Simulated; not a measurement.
# Te4Pt3: a relaxation

The task: find the equilibrium cell of Te4Pt3.

Program: an electronic-structure code. Level of theory: DFT PBEsol, scalar-relativistic, plane waves, PAW. These are calculated values, not measurements.

**What was measured.**

From “Unveiling the Mechanisms Ruling the Efficient Hydrogen Evolution Reaction with Mitrofanovite Pt3Te4”, 2021, pmc:8436201, for a bulk crystal of Te4Pt3: lattice constant a 3.99 Å; lattice constant c 35.4 Å.

The results are compared with them further down.

## Step 1: The structure to begin with

The structure is trigonal, space group R-3m (No. 166). The conventional cell has a = 3.988 Å, b = 3.988 Å, c = 35.390 Å, α = 90.00°, β = 90.00°, γ = 120.00°. Around Te (site symmetry 3m) lie 3 Pt at 2.64 Å. Te (site symmetry 3m) has 3 Pt at 2.67 Å as nearest neighbours. Pt (site symmetry -3m) is surrounded by 6 Te at 2.67 Å. Pt (site symmetry 3m) is surrounded by 3 Te at 2.64 Å and 3 Pt at 2.73 Å.

Coordinates:

```
CELL_PARAMETERS angstrom
1.99400 1.15124 11.79667
-1.99400 1.15124 11.79667
0.00000 -2.30247 11.79667
ATOMIC_POSITIONS crystal
Te 0.44300 0.44300 0.44300
Te 0.55700 0.55700 0.55700
Te 0.29500 0.29500 0.29500
Te 0.70500 0.70500 0.70500
Pt 0.00000 0.00000 0.00000
Pt 0.14600 0.14600 0.14600
Pt 0.85400 0.85400 0.85400
```

Source of the structure: the Crystallography Open Database.

## Step 2: A first look at the start

Contents of input.yaml:

```yaml
crystal:
  lattice:
    - [1.9940001493, 1.151236523, 11.79667]
    - [-1.9940001493, 1.151236523, 11.79667]
    - [0.0, -2.302473046, 11.79667]
  atoms:
    - { symbol: Te, position: [0.443, 0.443, 0.443] }
    - { symbol: Te, position: [0.557, 0.557, 0.557] }
    - { symbol: Te, position: [0.295, 0.295, 0.295] }
    - { symbol: Te, position: [0.705, 0.705, 0.705] }
    - { symbol: Pt, position: [0.0, 0.0, 0.0] }
    - { symbol: Pt, position: [0.146, 0.146, 0.146] }
    - { symbol: Pt, position: [0.854, 0.854, 0.854] }
basis:
  ecutwfc: 420
kpoints:
  mp_grid: { grid: [6, 6, 6] }
hamiltonian:
  xc: pbesol
scf:
  occupations: { method: gaussian, width: 0.1 }
output:
  forces: true
  stress: true
  eigenvalues: true
```

Started as:

```bash
$ dft run input.yaml --threads 4 --pin off --max-ram 9216MiB --backend cpu --events-out ev --progress --plain --runs-dir out
```

The log of the run (excerpt; [...] marks lines left out):

```text
[...]
SCF converged after 8 iterations
Free energy (F): -64760.127080 eV
[...]
E sigma→0 (E₀):  -64760.121211 eV
Entropy (-TS):   -0.011737 eV (-1.677 meV/atom)
Fermi energy:    14.153617 eV
[...]
--- Forces (eV/Å), atoms counted from 1 ---
  atom   1  Te    -0.00000000     0.00000000     0.73741548
  atom   2  Te     0.00000000    -0.00000000    -0.73741548
  atom   3  Te    -0.00000000    -0.00000000    -0.07962504
  atom   4  Te     0.00000000     0.00000000     0.07962504
  atom   5  Pt     0.00000000     0.00000000     0.00000000
  atom   6  Pt     0.00000000     0.00000000    -0.19849590
  atom   7  Pt    -0.00000000    -0.00000000     0.19849590
[...]
--- Stress (GPa, compression-positive) ---
       -1.125134      -0.000000       0.000000
       -0.000000      -1.125134       0.000000
        0.000000       0.000000      -1.391130
  P = ⅓ Tr σ = -1.2138 GPa (-12.138 kbar)
--- Band table (eV; the first three rows and the last of 32) ---
[...]
```

It took 4.9 s on 4 threads of Arm Neoverse V1, shared host; peak memory 0.69 GiB.

From the probe: pressure -1.2 GPa, largest force 0.74 eV/Å, gap on this mesh none (metal). With stress or forces this large, a rough relaxation on a coarse mesh goes ahead of the careful one.

(Part 1 of 4 ends here.)
